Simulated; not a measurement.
# B2O (P-3m1): equation of state

Aim: energy against volume of B2O in PBE, for its equilibrium volume and stiffness.

All numbers are computed with an electronic-structure code; they aren't measurements. Logs are shortened: lines on timing, memory, paths and dates and some standing lists are left out, and cuts for length are marked.

### 1 Starting point

Symmetry: P-3m1, No. 164, trigonal system. Conventional cell: a = 2.879 Å, b = 2.879 Å, c = 7.052 Å, α = 90.00°, β = 90.00°, γ = 120.00°. O (site symmetry 3m) has 4 B at 1.74 to 2.00 Å as nearest neighbours. B (site symmetry 3m) is surrounded by 3 B at 1.69 Å. B (site symmetry 3m) has 1 B at 1.69 Å and 3 O at 1.74 Å as nearest neighbours.

### 2 Single point, PBE, 7.93 Å³/atom (volume scaled by 0.94)

Contents of input.yaml:

```yaml
crystal:
  lattice:
    - [2.820228407, 0.0, 0.0]
    - [-1.4101142035, 2.4423894449, 0.0]
    - [0.0, 0.0, 6.9080412387]
  atoms:
    - { symbol: O, position: [0.3333333333, 0.6666666667, 0.694] }
    - { symbol: O, position: [0.6666666667, 0.3333333333, 0.306] }
    - { symbol: B, position: [0.3333333333, 0.6666666667, 0.977] }
    - { symbol: B, position: [0.6666666667, 0.3333333333, 0.023] }
    - { symbol: B, position: [0.0, 0.0, 0.62] }
    - { symbol: B, position: [0.0, 0.0, 0.38] }
hamiltonian:
  xc: pbe
  pseudopotentials: { kind: paw }
kpoints:
  mp_grid: { grid: [11, 11, 4] }
scf:
  occupations: { method: fermi_dirac, width: 0.05 }
output:
  forces: true
  stress: true
  eigenvalues: true
```

Potentials or basis: built-in PAW.

Run with:

```sh
dft run input.yaml --threads 2 --pin off --max-ram 5120MiB --backend cpu --events-out ev --progress --plain --runs-dir out
```

The log of the run:

```text
Warning: RAYON_NUM_THREADS=2 ignored (pool sized by the plan → 2); use --threads N
Engine: dft, x86_64-unknown-linux-gnu
Pseudopotentials: kind: paw
Pseudopotential: O, paw, valence charge 6, recommended cutoff 420 eV (normal), O.paw
Pseudopotential: B, paw, valence charge 3, recommended cutoff 420 eV (normal), B.paw
Functional definition: PBE
  parameter kappa = 0.804
  parameter beta = 0.06672455060314922
  exchange = pbe_x(kappa = kappa, mu = beta*pi^2/3)
  correlation = pbe_c(beta = beta)
Crystal: 6 atoms, lattice volume = 47.583 Å³
Basis set: ecut = 420 eV, 947 PW (Γ), exchange–correlation on 40×40×96 points (8 copies of the dense FFT grid, shifted against one another)
Bands: 18, of which v1, the nominal top of the filled ones, is band 12 counted from 1 (11 counted from 0)
Symmetry: 12 space group operations
Space group: P-3m1 (ITA 164), of the structure as read, at distance tolerance 3.6e-5 Å
k-points: 58 of 484
Non-local potential: O, projectors of the file, l = 0: 2, l = 1: 2, l = 2: 1
Non-local potential: B, projectors of the file, l = 0: 2, l = 1: 2, l = 2: 1
PAW form: soft (Blöchl's): semilocal exchange-correlation on the pseudo side does not see the compensation charge
PAW one-centre angular grid: O, 110 points (default); XC on 64 Gauss nodes
PAW one-centre angular grid: B, 110 points (default); XC on 64 Gauss nodes
Initial density: superposition of atomic densities (neutral atoms: chi_scale 0, normalization atom), corrected by the library's trained network
Initial wavefunctions: pseudopotential atomic-orbital guess
Functional: x = pbe(κ = 0.804, μ = 0.2195149727645171), c = pbe(β = 0.06672455060314922)
SCF iter   1: F=—  HF=-1754.696230 eV  |F-HF|=—  |Δ(HF+E_count)|=         —  Δρ=1.41e-2  dr2=7.39e-2  ethr=1.77e-3  ⟨swp⟩=6.2  Hψ=5002  notcnv=0  defer=7
preconditioner: auto → none  [metal: Δε(μ)=0.021 eV  Ē_g=13.292 eV  σ=0.050 eV  W_gap=0.10  n_scr=4 (ndim 8)  ℏωp=26.4 eV  f_vac=0.000  D(μ)=1.55/eV (n_scr^D=4)  sad-step TF]
SCF iter   2: F=—  HF=-1754.689357 eV  |F-HF|=—  |Δ(HF+E_count)|=   6.87e-3  Δρ=8.56e-3  dr2=3.65e-2  ethr=3.08e-4  ⟨swp⟩=1.5  Hψ=1561  notcnv=0  defer=20
SCF iter   3: F=—  HF=-1754.681573 eV  |F-HF|=—  |Δ(HF+E_count)|=   7.78e-3  Δρ=7.03e-4  dr2=2.53e-4  ethr=1.52e-4  ⟨swp⟩=2.4  Hψ=1734  notcnv=0  defer=27
SCF iter   4: F=—  HF=-1754.681636 eV  |F-HF|=—  |Δ(HF+E_count)|=   6.35e-5  Δρ=2.15e-4  dr2=4.24e-5  ethr=1.05e-6  ⟨swp⟩=2.4  Hψ=1682  notcnv=0  defer=27
SCF iter   5: F=—  HF=-1754.681621 eV  |F-HF|=—  |Δ(HF+E_count)|=   1.46e-5  Δρ=5.30e-5  dr2=1.49e-6  ethr=1.77e-7  ⟨swp⟩=2.1  Hψ=1457  notcnv=0  defer=27
SCF iter   6: F=-1754.681622 eV  HF=-1754.681622 eV  |F-HF|=3.33e-8  |Δ(HF+E_count)|=   7.19e-7  Δρ=1.04e-5  dr2=3.24e-8  ethr=4.17e-10  ⟨swp⟩=7.7  Hψ=4752  notcnv=0
SCF 1 converged in 6 iterations: F = -1754.681622 eV  dr2 = 3.24e-8
SCF converged after 6 iterations
Free energy (F): -1754.681622 eV
Harris-Foulkes:  -1754.681622 eV  (|F-HF|=3.33e-8)
Internal energy: -1754.668601 eV  (E = F + TS)
E sigma→0 (E₀):  -1754.675112 eV
Entropy (-TS):   -0.013021 eV (-2.170 meV/atom)
Fermi energy:    9.736472 eV
--- Per-component energies (eV) ---
  E_band       = -8.763836
  E_kinetic    = 531.547579
  E_local      = -815.010861  (includes V_loc(G=0)·N_el)
  E_nonlocal   = 143.978414
  E_hartree    = 273.055217
  E_xc         = -271.426249
  E_vxc        = -334.800557  (∫ρ·V_xc dr)
  E_paw        = -629.072810  (= ΣΔE_a)
  E_vpaw       = -80.593438  (= ΣTr[D̂ρ^β])
  E_aug_tail   = 0.004727  (compensation charges beyond the density's cutoff)
  E_ewald      = -987.744619
  E_smearing   = -0.013021  (= −TS)
  E_closure    = 0.000000  (closes the sum)
  Σ components = -1754.681622   (vs F -1754.681622, Δ=0.00e0)
--- Forces (eV/Å), atoms counted from 1 ---
  atom   1  O     -0.00000000     0.00000000     0.29293268
  atom   2  O      0.00000000    -0.00000000    -0.29293268
  atom   3  B      0.00000000     0.00000000    -0.18093123
  atom   4  B     -0.00000000    -0.00000000     0.18093123
  atom   5  B     -0.00000000     0.00000000     0.31099484
  atom   6  B      0.00000000    -0.00000000    -0.31099484
  max |Σ_I F_I| component: 4.63e-17 eV/Å
--- Stress (GPa, compression-positive) ---
      -20.666285       0.000000      -0.000000
        0.000000     -20.666285       0.000000
       -0.000000       0.000000       9.564474
  P = ⅓ Tr σ = -10.5894 GPa (-105.894 kbar)
--- Band table (eV; the first three rows and the last of 58) ---
  k-point 0: bands = ["-14.4637", "-13.8821", "-3.3152", "-0.1723", "1.1236", "2.3593", "2.3593", "2.4946", "2.4946", "6.5686", "8.4841", "10.4082", "10.9438", "11.5727", "11.5727", "12.2893", "12.2893", "15.3868"]
  k-point 1: bands = ["-14.4554", "-13.8931", "-3.0516", "-1.1606", "2.2948", "2.3538", "2.3538", "2.5007", "2.5007", "5.7281", "8.9873", "10.1644", "11.0906", "11.4860", "11.4860", "12.4055", "12.4055", "15.3514"]
  k-point 2: bands = ["-14.4468", "-13.9045", "-2.2974", "-2.2966", "2.3492", "2.3492", "2.5066", "2.5066", "3.6308", "4.5098", "9.5622", "9.7599", "11.1961", "11.4166", "11.4166", "12.5060", "12.5060", "15.3157"]
  k-point 57: bands = ["-12.7962", "-12.7373", "-2.6511", "-1.6630", "-1.0591", "-0.8034", "1.5565", "1.6329", "3.8998", "4.3439", "4.6410", "5.6148", "11.9685", "12.9041", "13.7986", "13.9009", "14.4870", "14.4913"]
```

It took 1.9 s on 2 threads of Intel Xeon at 2.70GHz, shared host; peak memory 0.35 GiB.

What came out:

| Item | Value |
| --- | --- |
| Free energy | -1754.6816 eV |
| Pressure | -10.6 GPa |
| Largest force | 0.311 eV/Å |
| Band gap on the k mesh | none (metal or under the smearing width) |

Caveat: the pressure holds a Pulay correction of +0.7 GPa for the finite cutoff.

### 3 Single point, PBE, 8.10 Å³/atom (volume scaled by 0.96)

input.yaml: that of step 2 with these lines changed.

```diff
@@ -2,5 +2,5 @@
   lattice:
-    - [2.820228407, 0.0, 0.0]
-    - [-1.4101142035, 2.4423894449, 0.0]
-    - [0.0, 0.0, 6.9080412387]
+    - [2.8400898248, 0.0, 0.0]
+    - [-1.4200449124, 2.4595899373, 0.0]
+    - [0.0, 0.0, 6.9566910193]
   atoms:
```

Potentials or basis: built-in PAW.

Run with:

```sh
dft run input.yaml --threads 2 --pin off --max-ram 5120MiB --backend cpu --events-out ev --progress --plain --runs-dir out
```

It took 1.8 s on 2 threads of Intel Xeon at 2.70GHz, shared host; peak memory 0.35 GiB.

The run converged. Its results:

| Quantity | Value |
| --- | --- |
| Free energy | -1754.6044 eV |
| Pressure | -13.8 GPa |
| Largest force | 0.228 eV/Å |
| Band gap on the k mesh | none (metal or under the smearing width) |

Caveat: the pressure holds a Pulay correction of +0.7 GPa for the finite cutoff.

### 4 Single point, PBE, 8.27 Å³/atom (volume scaled by 0.98)

input.yaml: that of step 3 with these lines changed.

```diff
@@ -2,5 +2,5 @@
   lattice:
-    - [2.8400898248, 0.0, 0.0]
-    - [-1.4200449124, 2.4595899373, 0.0]
-    - [0.0, 0.0, 6.9566910193]
+    - [2.8596772701, 0.0, 0.0]
+    - [-1.4298386351, 2.4765531626, 0.0]
+    - [0.0, 0.0, 7.0046697149]
   atoms:
```

Run with:

```sh
dft run input.yaml --threads 2 --pin off --max-ram 5120MiB --backend cpu --events-out ev --progress --plain --runs-dir out
```

It took 1.7 s on 2 threads of Intel Xeon at 2.70GHz, shared host; peak memory 0.35 GiB.

Results (log left out):

| Quantity | Value |
| --- | --- |
| Free energy | -1754.5082 eV |
| Pressure | -16.6 GPa |
| Largest force | 0.168 eV/Å |
| Band gap on the k mesh | none (metal or under the smearing width) |

Caveat: the pressure holds a Pulay correction of +0.7 GPa for the finite cutoff.

### 5 Single point, PBE, 8.44 Å³/atom

input.yaml: that of step 4 with these lines changed.

```diff
@@ -2,5 +2,5 @@
   lattice:
-    - [2.8596772701, 0.0, 0.0]
-    - [-1.4298386351, 2.4765531626, 0.0]
-    - [0.0, 0.0, 7.0046697149]
+    - [2.879, 0.0, 0.0]
+    - [-1.4395, 2.4932871375, 0.0]
+    - [0.0, 0.0, 7.052]
   atoms:
```

Run with:

```sh
dft run input.yaml --threads 2 --pin off --max-ram 5120MiB --backend cpu --events-out ev --progress --plain --runs-dir out
```

It took 2 s on 2 threads of Intel Xeon at 2.70GHz, shared host; peak memory 0.35 GiB.

It converged, with:

* Free energy: -1754.3948 eV
* Pressure: -19.1 GPa
* Largest force: 0.169 eV/Å
* Band gap on the k mesh: none (metal or under the smearing width)

Caveat: the pressure holds a Pulay correction of +0.7 GPa for the finite cutoff.

### 6 Single point, PBE, 8.61 Å³/atom (volume scaled by 1.02)

input.yaml: that of step 5 with these lines changed.

```diff
@@ -2,5 +2,5 @@
   lattice:
-    - [2.879, 0.0, 0.0]
-    - [-1.4395, 2.4932871375, 0.0]
-    - [0.0, 0.0, 7.052]
+    - [2.8980667808, 0.0, 0.0]
+    - [-1.4490333904, 2.5097994541, 0.0]
+    - [0.0, 0.0, 7.0987033478]
   atoms:
@@ -23 +23,5 @@
   eigenvalues: true
+  write_density: true
+  write_potential: true
+  elf: true
+  volumetric_format: npy
```

Potentials or basis: built-in PAW.

Run with:

```sh
dft run input.yaml --threads 2 --pin off --max-ram 5120MiB --backend cpu --events-out ev --progress --plain --runs-dir out
```

Run time: 4 s. Hardware: 2 threads of Intel Xeon at 2.70GHz, shared host; peak memory 0.36 GiB.

Results (log left out):

```yaml
Free_energy: -1754.2668 eV
Pressure: -21.3 GPa
Largest_force: 0.264 eV/Å
Band_gap_on_the_k_mesh: none (metal or under the smearing width)
```

Caveat: the pressure holds a Pulay correction of +0.6 GPa for the finite cutoff.

### 7 Single point, PBE, 8.77 Å³/atom (volume scaled by 1.04)

input.yaml: that of step 6 with these lines changed.

```diff
@@ -2,5 +2,5 @@
   lattice:
-    - [2.8980667808, 0.0, 0.0]
-    - [-1.4490333904, 2.5097994541, 0.0]
-    - [0.0, 0.0, 7.0987033478]
+    - [2.9168859236, 0.0, 0.0]
+    - [-1.4584429618, 2.5260973098, 0.0]
+    - [0.0, 0.0, 7.1448001157]
   atoms:
@@ -23,5 +23 @@
   eigenvalues: true
-  write_density: true
-  write_potential: true
-  elf: true
-  volumetric_format: npy
```

Run with:

```sh
dft run input.yaml --threads 2 --pin off --max-ram 5120MiB --backend cpu --events-out ev --progress --plain --runs-dir out
```

Run time: 2.3 s. Hardware: 2 threads of Intel Xeon at 2.70GHz, shared host; peak memory 0.36 GiB.

The run converged. Its results:

| Item | Value |
| --- | --- |
| Free energy | -1754.1255 eV |
| Pressure | -23.4 GPa |
| Largest force | 0.354 eV/Å |
| Band gap on the k mesh | none (metal or under the smearing width) |

Caveat: the pressure holds a Pulay correction of +0.6 GPa for the finite cutoff.

### 8 Single point, PBE, 8.94 Å³/atom (volume scaled by 1.06)

input.yaml: that of step 7 with these lines changed.

```diff
@@ -2,5 +2,5 @@
   lattice:
-    - [2.9168859236, 0.0, 0.0]
-    - [-1.4584429618, 2.5260973098, 0.0]
-    - [0.0, 0.0, 7.1448001157]
+    - [2.9354653158, 0.0, 0.0]
+    - [-1.4677326579, 2.5421875354, 0.0]
+    - [0.0, 0.0, 7.1903096237]
   atoms:
```

Potentials or basis: built-in PAW.

Run with:

```sh
dft run input.yaml --threads 2 --pin off --max-ram 5120MiB --backend cpu --events-out ev --progress --plain --runs-dir out
```

The log of the run:

```text
Warning: RAYON_NUM_THREADS=2 ignored (pool sized by the plan → 2); use --threads N
Engine: dft, x86_64-unknown-linux-gnu
Pseudopotentials: kind: paw
Pseudopotential: O, paw, valence charge 6, recommended cutoff 420 eV (normal), O.paw
Pseudopotential: B, paw, valence charge 3, recommended cutoff 420 eV (normal), B.paw
Functional definition: PBE
  parameter kappa = 0.804
  parameter beta = 0.06672455060314922
  exchange = pbe_x(kappa = kappa, mu = beta*pi^2/3)
  correlation = pbe_c(beta = beta)
Crystal: 6 atoms, lattice volume = 53.658 Å³
Basis set: ecut = 420 eV, 1033 PW (Γ), exchange–correlation on 40×40×100 points (8 copies of the dense FFT grid, shifted against one another)
[... 39 lines left out ...]
  E_aug_tail   = 0.004730  (compensation charges beyond the density's cutoff)
  E_ewald      = -948.968948
  E_smearing   = -0.017114  (= −TS)
  E_closure    = 0.000000  (closes the sum)
  Σ components = -1753.971803   (vs F -1753.971803, Δ=0.00e0)
--- Forces (eV/Å), atoms counted from 1 ---
  atom   1  O     -0.00000000    -0.00000000    -0.03458066
  atom   2  O      0.00000000     0.00000000     0.03458066
  atom   3  B     -0.00000000    -0.00000000     0.43993712
  atom   4  B      0.00000000     0.00000000    -0.43993712
  atom   5  B      0.00000000    -0.00000000    -0.28862727
  atom   6  B      0.00000000     0.00000000     0.28862727
  max |Σ_I F_I| component: 5.55e-17 eV/Å
--- Stress (GPa, compression-positive) ---
      -34.002754      -0.000000      -0.000000
        0.000000     -34.002754      -0.000000
       -0.000000      -0.000000      -7.567952
  P = ⅓ Tr σ = -25.1912 GPa (-251.912 kbar)
--- Band table (eV; the first three rows and the last of 58) ---
  k-point 0: bands = ["-14.8137", "-14.3624", "-3.9234", "-1.3788", "0.4210", "1.4613", "1.4613", "1.5886", "1.5886", "4.9577", "6.4523", "8.4096", "9.0616", "9.6587", "9.6587", "10.5685", "10.5685", "13.4166"]
  k-point 1: bands = ["-14.8070", "-14.3708", "-3.7022", "-2.0739", "1.2880", "1.4568", "1.4568", "1.5934", "1.5934", "4.1936", "6.9168", "8.2206", "9.1616", "9.6085", "9.6085", "10.6407", "10.6407", "13.3900"]
  k-point 2: bands = ["-14.8001", "-14.3794", "-3.2073", "-2.8663", "1.4530", "1.4530", "1.5981", "1.5981", "2.4715", "3.0696", "7.3241", "7.9779", "9.2394", "9.5641", "9.5641", "10.7077", "10.7077", "13.3633"]
  k-point 57: bands = ["-13.4801", "-13.4383", "-3.3119", "-2.2029", "-1.5292", "-1.3527", "0.6422", "0.7994", "2.6431", "3.0140", "3.2828", "4.2677", "10.1016", "11.0067", "11.7668", "11.8239", "12.0972", "12.4348"]
```

Run time: 2.4 s. Hardware: 2 threads of Intel Xeon at 2.70GHz, shared host; peak memory 0.36 GiB.

Results:

- Free energy: -1753.9718 eV
- Pressure: -25.2 GPa
- Largest force: 0.440 eV/Å
- Band gap on the k mesh: none (metal or under the smearing width)

Caveat: the pressure holds a Pulay correction of +0.6 GPa for the finite cutoff.

### 9 Equation of state, PBE

Potentials or basis: built-in PAW.

This step only gathers the single runs of the series.

What came out:

- Equilibrium volume: 7.48 Å³/atom (rough: see the caveat)
- Bulk modulus at fixed shape and positions: 203 GPa (rough)

Energy against volume, from the lowest point:
| volume (Å³/atom) | energy (meV/atom) |
| --- | --- |
| 7.931 | 0.00 |
| 8.099 | 12.86 |
| 8.268 | 28.91 |
| 8.437 | 47.81 |
| 8.605 | 69.13 |
| 8.774 | 92.69 |
| 8.943 | 118.30 |

Caveat: the minimum lies near or beyond the end of the volumes run; the cell was scaled at fixed shape and fractional positions, which overstates the stiffness of a crystal with free parameters, most of all of layers and chains.
